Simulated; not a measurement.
# RbFeF4: magnetic states, part 3 of 4

The task, for RbFeF4: find which magnetic order is lowest.

DFT PBE, scalar-relativistic, plane waves, PAW for the base; runs at other levels say so in their headings and inputs. The steps go on from the part before. Steps at another level of theory say so in their titles or inputs.

### Step 6. Start: ferromagnetic, with U = 3 eV

Input file input.yaml:

```yaml
crystal:
  lattice:
    - [3.894064785, 0.0, 0.0]
    - [0.0, 3.894064785, 0.0]
    - [0.0, 0.0, 6.37808434]
  atoms:
    - { symbol: Rb, position: [0.0, 0.0, 0.0] }
    - { symbol: Fe, position: [0.5, 0.5, 0.5], spin: 4.0 }
    - { symbol: F, position: [0.5, 0.5, 0.79594812] }
    - { symbol: F, position: [0.5, 0.5, 0.20405188] }
    - { symbol: F, position: [0.5, 0.0, 0.5] }
    - { symbol: F, position: [0.0, 0.5, 0.5] }
basis:
  ecutwfc: 420
kpoints:
  mp_grid: { grid: [10, 10, 6] }
hamiltonian:
  xc: pbe
  hubbard: { sites: [{ species: Fe, l: d, u_eff: 3.0 }] }
scf:
  occupations: { method: gaussian, width: 0.05 }
output:
  forces: true
  stress: true
  eigenvalues: true
  populations: true
magnetization:
  spin_polarized: true
```

On the command line:

```console
$ dft run input.yaml --threads 1 --pin off --max-ram 2560MiB --backend cpu --events-out ev --progress --plain --runs-dir out
```

Output:

```text
Warning: RAYON_NUM_THREADS=1 ignored (pool sized by the plan → 1); use --threads N
Rb: projections on atomic orbitals take those of the free atom [Ar 3d10] 4s2 4p6 5s1, of charge +0.00 (hamiltonian.pseudopotentials.projection_atoms); the dataset's partial waves leave at most 2.5e-6 of an orbital's norm unspanned inside its sphere
Fe: projections on atomic orbitals take those of the free atom [Ne] 3s2 3p6 3d6 4s2, of charge +0.00 (hamiltonian.pseudopotentials.projection_atoms); the dataset's partial waves leave at most 1.1e-6 of an orbital's norm unspanned inside its sphere
F: projections on atomic orbitals take those of the free atom [He] 2s2 2p5, of charge +0.00 (hamiltonian.pseudopotentials.projection_atoms); the dataset's partial waves leave at most 1.6e-8 of an orbital's norm unspanned inside its sphere
Engine: dft, aarch64-unknown-linux-gnu
Pseudopotentials: kind: paw
Pseudopotential: Rb, paw, valence charge 9, recommended cutoff 420 eV (normal), Rb.paw
Pseudopotential: Fe, paw, valence charge 16, recommended cutoff 420 eV (normal), Fe.paw
Pseudopotential: F, paw, valence charge 7, recommended cutoff 420 eV (normal), F.paw
Functional definition: PBE
  parameter kappa = 0.804
  parameter beta = 0.06672455060314922
  exchange = pbe_x(kappa = kappa, mu = beta*pi^2/3)
  correlation = pbe_c(beta = beta)
Crystal: 6 atoms, lattice volume = 96.716 Å³
Basis set: ecut = 420 eV, 1893 PW (Γ), exchange–correlation on 54×54×90 points (8 copies of the dense FFT grid, shifted against one another)
Bands: 35, of which v1, the nominal top of the filled ones, is band 27 counted from 1 (26 counted from 0)
Symmetry: 16 space group operations
Space group: P4/mmm (ITA 123), of the structure as read, at distance tolerance 4.6e-5 Å
Magnetic group: BNS 123.339 (UNI 999), of the structure as read, at distance tolerance 4.6e-5 Å
k-points: 84 of 600
Non-local potential: Rb, projectors of the file, l = 0: 3, l = 1: 2, l = 2: 2
Non-local potential: Fe, projectors of the file, l = 0: 3, l = 1: 2, l = 2: 3, l = 3: 1
Non-local potential: F, projectors of the file, l = 0: 2, l = 1: 2, l = 2: 1
PAW form: soft (Blöchl's): semilocal exchange-correlation on the pseudo side does not see the compensation charge
PAW one-centre angular grid: Rb, 110 points (default); XC on 64 Gauss nodes
PAW one-centre angular grid: Fe, 590 points (default); XC on 64 Gauss nodes
PAW one-centre angular grid: F, 110 points (default); XC on 64 Gauss nodes
Initial density: superposition of atomic densities (chi_scale 0.1, normalization cell, long waves kept (reshape's long-wave potential 0.15 eV rms))
Starting moments: Σ|m| = 4 μB on 1 of 6 sites
Initial wavefunctions: pseudopotential atomic-orbital guess
Functional: x = pbe(κ = 0.804, μ = 0.2195149727645171), c = pbe(β = 0.06672455060314922)
SCF iter   1: F=—  HF=-10996.241177 eV  |F-HF|=—  |Δ(HF+E_count)|=         —  Δρ=3.45e-1 (↑1.22e-1 ↓3.45e-1)  dr2=1.84e2  dr2_m=1.43e1  M=1.641 μB ∫|m|=1.646 μB  β_m=0.30  ethr=3.10e-3  ⟨swp⟩=8.0  Hψ=26575  notcnv=0
preconditioner: auto → Kerker (q_TF=auto, 2.468 Å⁻¹)  [metal: Δε(μ)=0.001 eV  Ē_g=13.057 eV  σ=0.050 eV  W_gap=0.02  n_scr=20 (ndim 8)  ℏωp=24.8 eV  f_vac=0.069  D(μ)=11.17/eV (n_scr^D=152)]
spin=Collinear: Kerker preconditioning applied to the charge; magnetization (m = ρ↑ − ρ↓) channel mixes plain (no charge-response kernel on spin).
SCF iter   2: F=—  HF=-10987.295036 eV  |F-HF|=—  |Δ(HF+E_count)|=    8.95e0  Δρ=1.39e-1 (↑5.82e-2 ↓1.39e-1)  dr2=1.76e1  dr2_m=4.15e0  M=5.000 μB ∫|m|=5.002 μB  β_m=1.00  ethr=3.10e-3  ⟨swp⟩=4.1  Hψ=19325  notcnv=0  defer=340
preconditioner: auto → Resta (q_TF=auto, 2.468 Å⁻¹)  ε∞=4.9  [insulator: Δε(μ)=0.482 eV  Ē_g=11.355 eV  σ=0.050 eV  W_gap=1.00  n_scr=20 (ndim 8)  ℏωp=22.3 eV  f_vac=0.059  D(μ)=0.00/eV (n_scr^D=0)  ε∞_Penn≈4.9]
spin=Collinear: Resta preconditioning applied to the charge; magnetization (m = ρ↑ − ρ↓) channel mixes plain (no charge-response kernel on spin).
SCF iter   3: F=—  HF=-10983.586979 eV  |F-HF|=—  |Δ(HF+E_count)|=    3.71e0  Δρ=5.17e-2 (↑4.21e-2 ↓5.17e-2)  dr2=7.10e0  dr2_m=4.30e-2  M=5.000 μB ∫|m|=5.007 μB  β_m=1.00  ethr=3.10e-3  ⟨swp⟩=3.2  Hψ=13613  notcnv=0  defer=405
SCF iter   4: F=—  HF=-10983.171121 eV  |F-HF|=—  |Δ(HF+E_count)|=   4.16e-1  Δρ=2.79e-2 (↑1.68e-2 ↓2.79e-2)  dr2=1.22e0  dr2_m=1.04e-1  M=5.000 μB ∫|m|=5.002 μB  β_m=0.30  ethr=3.10e-3  ⟨swp⟩=3.5  Hψ=14792  notcnv=0  defer=608
Mixer restart at iter 4: flushing history
spin-set hold released at iteration 4 (site moments contracting): the magnetisation degrees of freedom join the quasi-Newton model from the next iteration; the mixer history was flushed
SCF iter   5: F=—  HF=-10983.286416 eV  |F-HF|=—  |Δ(HF+E_count)|=   1.15e-1  Δρ=7.83e-3 (↑7.83e-3 ↓7.77e-3)  dr2=4.25e-1  dr2_m=1.89e-2  M=5.000 μB ∫|m|=5.007 μB  β_m=0.43  ethr=2.31e-3  ⟨swp⟩=2.5  Hψ=11308  notcnv=0  defer=647
SCF iter   6: F=—  HF=-10983.540428 eV  |F-HF|=—  |Δ(HF+E_count)|=   2.54e-1  Δρ=5.42e-3 (↑5.27e-3 ↓5.42e-3)  dr2=2.34e-1  dr2_m=8.28e-3  M=5.000 μB ∫|m|=5.009 μB  β_m=0.71  ethr=8.02e-4  ⟨swp⟩=2.3  Hψ=7033  notcnv=0  defer=647
SCF iter   7: F=—  HF=-10983.595124 eV  |F-HF|=—  |Δ(HF+E_count)|=   5.47e-2  Δρ=1.97e-3 (↑1.97e-3 ↓1.86e-3)  dr2=2.68e-2  dr2_m=3.64e-4  M=5.000 μB ∫|m|=5.013 μB  β_m=0.86  ethr=4.42e-4  ⟨swp⟩=3.0  Hψ=11413  notcnv=0  defer=647
SCF iter   8: F=—  HF=-10983.593334 eV  |F-HF|=—  |Δ(HF+E_count)|=   1.79e-3  Δρ=3.20e-3 (↑1.84e-3 ↓3.20e-3)  dr2=1.69e-2  dr2_m=7.39e-4  M=5.000 μB ∫|m|=5.014 μB  β_m=0.76  ethr=5.06e-5  ⟨swp⟩=2.3  Hψ=10165  notcnv=0  defer=641
SCF iter   9: F=—  HF=-10983.589273 eV  |F-HF|=—  |Δ(HF+E_count)|=   4.06e-3  Δρ=5.39e-4 (↑4.75e-4 ↓5.39e-4)  dr2=9.54e-4  dr2_m=5.20e-5  M=5.000 μB ∫|m|=5.015 μB  β_m=0.82  ethr=3.18e-5  ⟨swp⟩=2.0  Hψ=9374  notcnv=0  defer=641
SCF iter  10: F=—  HF=-10983.589243 eV  |F-HF|=—  |Δ(HF+E_count)|=   2.98e-5  Δρ=1.98e-4 (↑1.05e-4 ↓1.98e-4)  dr2=7.70e-5  dr2_m=5.33e-6  M=5.000 μB ∫|m|=5.015 μB  β_m=0.91  ethr=1.80e-6  ⟨swp⟩=2.0  Hψ=8269  notcnv=0  defer=641
SCF iter  11: F=—  HF=-10983.589275 eV  |F-HF|=—  |Δ(HF+E_count)|=   3.24e-5  Δρ=8.35e-5 (↑7.31e-5 ↓8.35e-5)  dr2=1.56e-5  dr2_m=8.86e-7  M=5.000 μB ∫|m|=5.015 μB  β_m=0.91  ethr=1.45e-7  ⟨swp⟩=2.0  Hψ=8136  notcnv=0  defer=641
SCF iter  12: F=—  HF=-10983.589276 eV  |F-HF|=—  |Δ(HF+E_count)|=   9.05e-7  Δρ=3.53e-5 (↑3.41e-5 ↓3.53e-5)  dr2=2.54e-6  dr2_m=9.38e-8  M=5.000 μB ∫|m|=5.015 μB  β_m=0.82  ethr=2.94e-8  ⟨swp⟩=2.0  Hψ=9691  notcnv=0  defer=641
SCF iter  13: F=—  HF=-10983.589276 eV  |F-HF|=—  |Δ(HF+E_count)|=   8.34e-8  Δρ=1.98e-5 (↑1.20e-5 ↓1.98e-5)  dr2=7.06e-7  dr2_m=2.43e-8  M=5.000 μB ∫|m|=5.015 μB  β_m=0.87  ethr=4.80e-9  ⟨swp⟩=2.0  Hψ=8851  notcnv=0  defer=641
SCF iter  14: F=—  HF=-10983.589276 eV  |F-HF|=—  |Δ(HF+E_count)|=   5.99e-8  Δρ=7.12e-6 (↑4.86e-6 ↓7.12e-6)  dr2=1.25e-7  dr2_m=1.90e-9  M=5.000 μB ∫|m|=5.015 μB  β_m=0.81  ethr=1.33e-9  ⟨swp⟩=2.0  Hψ=8231  notcnv=0  defer=641
iter 15 met the thresholds in force, and the SCF goes on: an eigenvalue changes by 0.33 meV, over its tolerance of 0.07 meV (output.eigenvalues, Limitations)
SCF iter  15: F=-10983.589276 eV  HF=-10983.589276 eV  |F-HF|=5.02e-10  |Δ(HF+E_count)|=   2.77e-8  Δρ=2.24e-6 (↑1.39e-6 ↓2.24e-6)  dr2=1.39e-8  dr2_m=2.76e-10  M=5.000 μB ∫|m|=5.015 μB  β_m=0.90  ethr=1.89e-10  ⟨swp⟩=11.6  Hψ=28019  notcnv=0
SCF iter  16: F=-10983.589276 eV  HF=-10983.589276 eV  |F-HF|=4.37e-10  |Δ(HF+E_count)|=   6.25e-9  Δρ=3.06e-7 (↑3.06e-7 ↓2.96e-7)  dr2=3.59e-10  dr2_m=1.29e-11  M=5.000 μB ∫|m|=5.015 μB  ethr=2.63e-11  ⟨swp⟩=2.0  Hψ=16732  notcnv=0
SCF 1 converged in 16 iterations: F = -10983.589276 eV  dr2 = 3.59e-10
SCF converged after 16 iterations
an eigenvalue changed by more than its tolerance at an iteration that met the thresholds in force, so the SCF went on 1 time: the last check found none over its tolerance
Magnetization: 5.0000 μB (29.0000 up, 24.0000 down)
Absolute magnetization: 5.0152 μB (∫|ρ↑−ρ↓|, with the PAW one-centre terms)
Spin contamination: 0.0026 ħ² per cell (⟨S²⟩ above its minimum at these occupations)
Per-site moments (μB) at R_I (Å): [(0.0016941799146590073, 1.2563092759142613), (3.9681240271227294, 0.7786276037200819), (0.13043617971399682, 0.7786276037200819), (0.13043617971399607, 0.7786276037200819), (0.15273675645595608, 0.80315086190625), (0.1527367564559566, 0.80315086190625)]
Free energy (F): -10983.589276 eV
Harris-Foulkes:  -10983.589276 eV  (|F-HF|=4.37e-10)
Internal energy: -10983.589276 eV  (E = F + TS)
E sigma→0 (E₀):  -10983.589276 eV
Fermi energy:    4.302966 eV
--- Per-component energies (eV) ---
  E_band       = -694.642389
  E_kinetic    = 1350.720429
  E_local      = -7316.506173  (includes V_loc(G=0)·N_el)
  E_nonlocal   = 693.034190
  E_hartree    = 2937.012395
  E_xc         = -564.274007
  E_vxc        = -693.110324  (∫ρ·V_xc dr)
  E_hubbard    = 0.930859  (on-site DFT+U / exact-exchange correction)
  E_vhub       = -6.666642  (the Hubbard potential's part of the band-sum identity)
  E_paw        = -4785.743192  (= ΣΔE_a)
  E_vpaw       = -596.148127  (= ΣTr[D̂ρ^β])
  E_aug_tail   = 0.009791  (compensation charges beyond the density's cutoff)
  E_ewald      = -3298.773567
  E_smearing   = -0.000000  (= −TS)
  E_closure    = -0.000000  (closes the sum)
  Σ components = -10983.589276   (vs F -10983.589276, Δ=0.00e0)
--- Forces (eV/Å), atoms counted from 1 ---
  atom   1  Rb    -0.00000000     0.00000000     0.00000000
  atom   2  Fe     0.00000000    -0.00000000     0.00000000
  atom   3  F      0.00000000     0.00000000     0.29904585
  atom   4  F      0.00000000     0.00000000    -0.29904585
  atom   5  F     -0.00000000    -0.00000000     0.00000000
  atom   6  F      0.00000000     0.00000000     0.00000000
  max |Σ_I F_I| component: 1.30e-28 eV/Å
--- Stress (GPa, compression-positive) ---
        3.921928       0.000000       0.000000
        0.000000       3.921928       0.000000
        0.000000       0.000000       4.367637
  P = ⅓ Tr σ = 4.0705 GPa (40.705 kbar)
--- Band table (eV; the first three rows and the last of 168) ---
  k-point 0 ↑: bands = ["-87.7189", "-53.7424", "-53.7424", "-53.5232", "-20.9339", "-19.1511", "-18.6714", "-17.8417", "-17.5808", "-5.0148", "-4.7983", "-4.7983", "-3.0254", "-2.5058", "-2.5058", "-2.3579", "-1.6787", "-1.6787", "-1.5133", "-0.4541", "0.6331", "0.7168", "0.7168", "1.3232", "1.3232", "1.4159", "1.4978", "1.6577", "1.6577", "8.5026", "10.9531", "11.7210", "13.3440", "13.7918", "14.7151"]
  k-point 1 ↑: bands = ["-87.7189", "-53.7424", "-53.7424", "-53.5232", "-20.9333", "-19.1512", "-18.6714", "-17.8253", "-17.5994", "-5.0124", "-4.7990", "-4.7990", "-2.9520", "-2.5029", "-2.5029", "-2.3579", "-1.6811", "-1.6811", "-1.5133", "-0.5328", "0.6322", "0.7166", "0.7166", "1.0417", "1.3378", "1.3378", "1.6420", "1.6420", "1.8481", "8.6999", "10.9766", "11.5402", "12.8517", "14.4126", "14.7332"]
  k-point 2 ↑: bands = ["-87.7189", "-53.7424", "-53.7424", "-53.5232", "-20.9321", "-19.1513", "-18.6714", "-17.7798", "-17.6495", "-5.0074", "-4.8004", "-4.8004", "-2.7858", "-2.4972", "-2.4972", "-2.3579", "-1.6857", "-1.6857", "-1.5133", "-0.7188", "0.6306", "0.7157", "0.7157", "0.7388", "1.3729", "1.3729", "1.6047", "1.6047", "2.1126", "9.2453", "10.8891", "11.0249", "12.6314", "14.7700", "14.7700"]
  k-point 83 ↓: bands = ["-82.5120", "-48.6416", "-48.6416", "-48.4957", "-20.8415", "-18.3508", "-18.3508", "-17.4634", "-17.4335", "-5.2589", "-5.2589", "-4.9288", "-2.7713", "-1.6550", "-0.9430", "-0.3524", "-0.3524", "0.1107", "0.1666", "1.1727", "1.1727", "1.5998", "1.8460", "1.8460", "5.9294", "5.9294", "5.9912", "7.5722", "7.8452", "12.2294", "12.4958", "12.6610", "12.6610", "14.8233", "15.5960"]
Occupation matrices written to <dir>
--- Löwdin populations: 6 sites ---
  site symbol       q [e]    m [muB]
     0     Rb      8.1477     0.0027
     1     Fe     14.1597     4.1970
     2      F      7.6380     0.1754
     3      F      7.6380     0.1754
     4      F      7.6112     0.2071
     5      F      7.6112     0.2071
  spilling = 0.003666 (of n_electrons = 53.000000)
```

Run time: 57 s. Hardware: 1 thread of Arm Neoverse V2, shared host; peak memory 0.78 GiB.

This run gives -1830.5982 eV/atom at zero smearing, pressure 4.07 GPa, largest force 0.299 eV/Å and a gap of 1.40 eV on the mesh. Site moments in spheres: Fe +3.97, F +0.13 (×2), F +0.15 (×2) μB; cell moment 5.00 μB.

(Continued in part 4 of 4.)
